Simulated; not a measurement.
**HfO2: P on a Hf site**

Aim: put P on a Hf site into a supercell of HfO2 (Fm-3m host), relax it, and see where its spin, its levels and any extra charge sit.

Computed with an electronic-structure code (DFT PBE, scalar-relativistic, plane waves, PAW, unless a step's input says otherwise).

**1. The starting structure**

Symmetry: Fm-3m, No. 225, cubic system. The conventional cell has a = 5.115 Å, b = 5.115 Å, c = 5.115 Å, α = 90.00°, β = 90.00°, γ = 90.00°. Around Hf (site symmetry m-3m) lie 8 O at 2.21 Å. O (site symmetry -43m) has 4 Hf at 2.21 Å in its first shell of neighbours.

Structure file:

```
Hf O
1.0
    -5.11500    5.11500    0.00000
     0.00000    5.11500    5.11500
     2.55750    7.67250   -5.11500
Hf O
12 24
Cartesian
  0.0000 0.0000 0.0000
  -2.5575 7.6725 0.0000
  0.0000 10.2300 0.0000
  -2.5575 5.1150 2.5575
  0.0000 7.6725 2.5575
  -2.5575 10.2300 -2.5575
  0.0000 2.5575 2.5575
  -2.5575 10.2300 2.5575
  0.0000 7.6725 -2.5575
  -2.5575 2.5575 0.0000
  0.0000 5.1150 0.0000
  -2.5575 12.7875 0.0000
  -3.8363 6.3937 1.2788
  -1.2787 8.9513 1.2787
  1.2788 6.3938 -3.8363
  -1.2788 6.3937 3.8363
  -3.8362 8.9513 -1.2788
  -1.2788 11.5088 -1.2788
  -3.8363 8.9512 3.8363
  -1.2787 6.3938 -1.2788
  1.2788 8.9512 -1.2788
  -1.2788 3.8362 1.2788
  -3.8362 11.5088 1.2787
  -1.2788 8.9512 -3.8363
  -1.2788 3.8363 -1.2788
  1.2787 6.3937 -1.2787
  -1.2787 14.0663 -1.2788
  -3.8362 8.9512 1.2788
  -1.2788 11.5087 1.2788
  1.2788 8.9513 -3.8363
  -1.2788 6.3937 1.2788
  1.2787 8.9512 1.2788
  -1.2787 11.5088 -3.8363
  -3.8362 6.3937 -1.2788
  -1.2788 8.9512 -1.2787
  1.2788 11.5088 -1.2788
```

The runs take a perfect supercell of 36 atoms; the defect goes to fractional position (0.000, 0.000, 0.000).

**2. The perfect supercell**

Contents of input.yaml:

```yaml
crystal:
  lattice:
    - [-5.115, 5.115, 0.0]
    - [0.0, 5.115, 5.115]
    - [2.5575, 7.6725, -5.115]
  atoms:
    - { symbol: Hf, position: [0.0, 0.0, 0.0] }
    - { symbol: Hf, position: [0.666667, 0.333333, 0.333333] }
    - { symbol: Hf, position: [0.333333, 0.666667, 0.666667] }
    - { symbol: Hf, position: [0.5, 0.5, 0.0] }
    - { symbol: Hf, position: [0.166667, 0.833333, 0.333333] }
    - { symbol: Hf, position: [0.833333, 0.166667, 0.666667] }
    - { symbol: Hf, position: [0.0, 0.5, 0.0] }
    - { symbol: Hf, position: [0.666667, 0.833333, 0.333333] }
    - { symbol: Hf, position: [0.333333, 0.166667, 0.666667] }
    - { symbol: Hf, position: [0.5, 0.0, 0.0] }
    - { symbol: Hf, position: [0.166667, 0.333333, 0.333333] }
    - { symbol: Hf, position: [0.833333, 0.666667, 0.666667] }
    - { symbol: O, position: [0.791667, 0.333333, 0.083333] }
    - { symbol: O, position: [0.458333, 0.666667, 0.416667] }
    - { symbol: O, position: [0.125, 0.0, 0.75] }
    - { symbol: O, position: [0.291667, 0.833333, 0.083333] }
    - { symbol: O, position: [0.958333, 0.166667, 0.416667] }
    - { symbol: O, position: [0.625, 0.5, 0.75] }
    - { symbol: O, position: [0.791667, 0.833333, 0.083333] }
    - { symbol: O, position: [0.458333, 0.166667, 0.416667] }
    - { symbol: O, position: [0.125, 0.5, 0.75] }
    - { symbol: O, position: [0.291667, 0.333333, 0.083333] }
    - { symbol: O, position: [0.958333, 0.666667, 0.416667] }
    - { symbol: O, position: [0.625, 0.0, 0.75] }
    - { symbol: O, position: [0.375, 0.0, 0.25] }
    - { symbol: O, position: [0.041667, 0.333333, 0.583333] }
    - { symbol: O, position: [0.708333, 0.666667, 0.916667] }
    - { symbol: O, position: [0.875, 0.5, 0.25] }
    - { symbol: O, position: [0.541667, 0.833333, 0.583333] }
    - { symbol: O, position: [0.208333, 0.166667, 0.916667] }
    - { symbol: O, position: [0.375, 0.5, 0.25] }
    - { symbol: O, position: [0.041667, 0.833333, 0.583333] }
    - { symbol: O, position: [0.708333, 0.166667, 0.916667] }
    - { symbol: O, position: [0.875, 0.0, 0.25] }
    - { symbol: O, position: [0.541667, 0.333333, 0.583333] }
    - { symbol: O, position: [0.208333, 0.666667, 0.916667] }
basis:
  ecutwfc: 420
  fft_grid_basis: typed
kpoints:
  mp_grid: { grid: [2, 2, 2] }
hamiltonian:
  xc: pbe
  pseudopotentials: { kind: paw }
scf:
  occupations: { method: gaussian, width: 0.05 }
output:
  forces: true
  stress: false
  eigenvalues: true
  bader: false
  write_density: true
  volumetric_format: npy
```

On the command line:

```console
> dft run input.yaml --threads 4 --pin off --max-ram 10240MiB --backend cpu --events-out ev --progress --plain --runs-dir out
```

What it wrote, cut to the lines that bear on the results:

```text
Warning: the atoms were moved onto the symmetric positions of the space group found under crystal.symmetry.tolerance 1.0e-5 (fractional; no operation is sought that the atoms, as they stand in a round, miss by more than twice it, and no atom is moved by as much as it), and the run uses [...]
Warning: RAYON_NUM_THREADS=4 ignored (pool sized by the plan → 4); use --threads N
[...]
Pseudopotentials: kind: paw
Pseudopotential: Hf, paw, valence charge 26, recommended cutoff 420 eV (normal), Hf.paw
Pseudopotential: O, paw, valence charge 6, recommended cutoff 420 eV (normal), O.paw
Functional definition: PBE
[...]
Crystal: 36 atoms, lattice volume = 401.475 Å³
Basis set: ecut = 420 eV, 7857 PW (Γ), exchange–correlation on 100×100×128 points (8 copies of the dense FFT grid, shifted against one another)
[...]
SCF iter   1: F=—  HF=-202336.879085 eV  |F-HF|=—  |Δ(HF+E_count)|=         —  Δρ=2.33e-3  dr2=1.57e-2  ethr=1.77e-3  ⟨swp⟩=5.3  Hψ=5219  notcnv=0  defer=58
[...]
SCF iter   7: F=-202336.888793 eV  HF=-202336.888793 eV  |F-HF|=2.94e-8  |Δ(HF+E_count)|=   2.90e-6  Δρ=3.38e-6  dr2=2.23e-8  ethr=2.19e-11  ⟨swp⟩=7.8  Hψ=7944  notcnv=0
[...]
SCF converged after 7 iterations
Free energy (F): -202336.888793 eV
[...]
E sigma→0 (E₀):  -202336.888793 eV
Fermi energy:    17.385146 eV
[...]
--- Forces (eV/Å), atoms counted from 1 ---
  atom   1  Hf    -0.00000000     0.00000000     0.00000000
  atom   2  Hf    -0.00000000     0.00000000     0.00000000
  atom   3  Hf     0.00000000    -0.00000000     0.00000000
  atom   4  Hf    -0.00000000    -0.00000000     0.00000000
  atom   5  Hf     0.00000000    -0.00000000     0.00000000
  atom   6  Hf    -0.00000000     0.00000000     0.00000000
  atom   7  Hf    -0.00000000     0.00000000     0.00000000
  atom   8  Hf    -0.00000000     0.00000000     0.00000000
[...]
--- Band table (eV; the first three rows and the last of 6) ---
[...]
```

Hardware: 4 threads of Arm Neoverse V1, shared host; peak memory 2.3 GiB.

(Continued in part 2 of 4.)
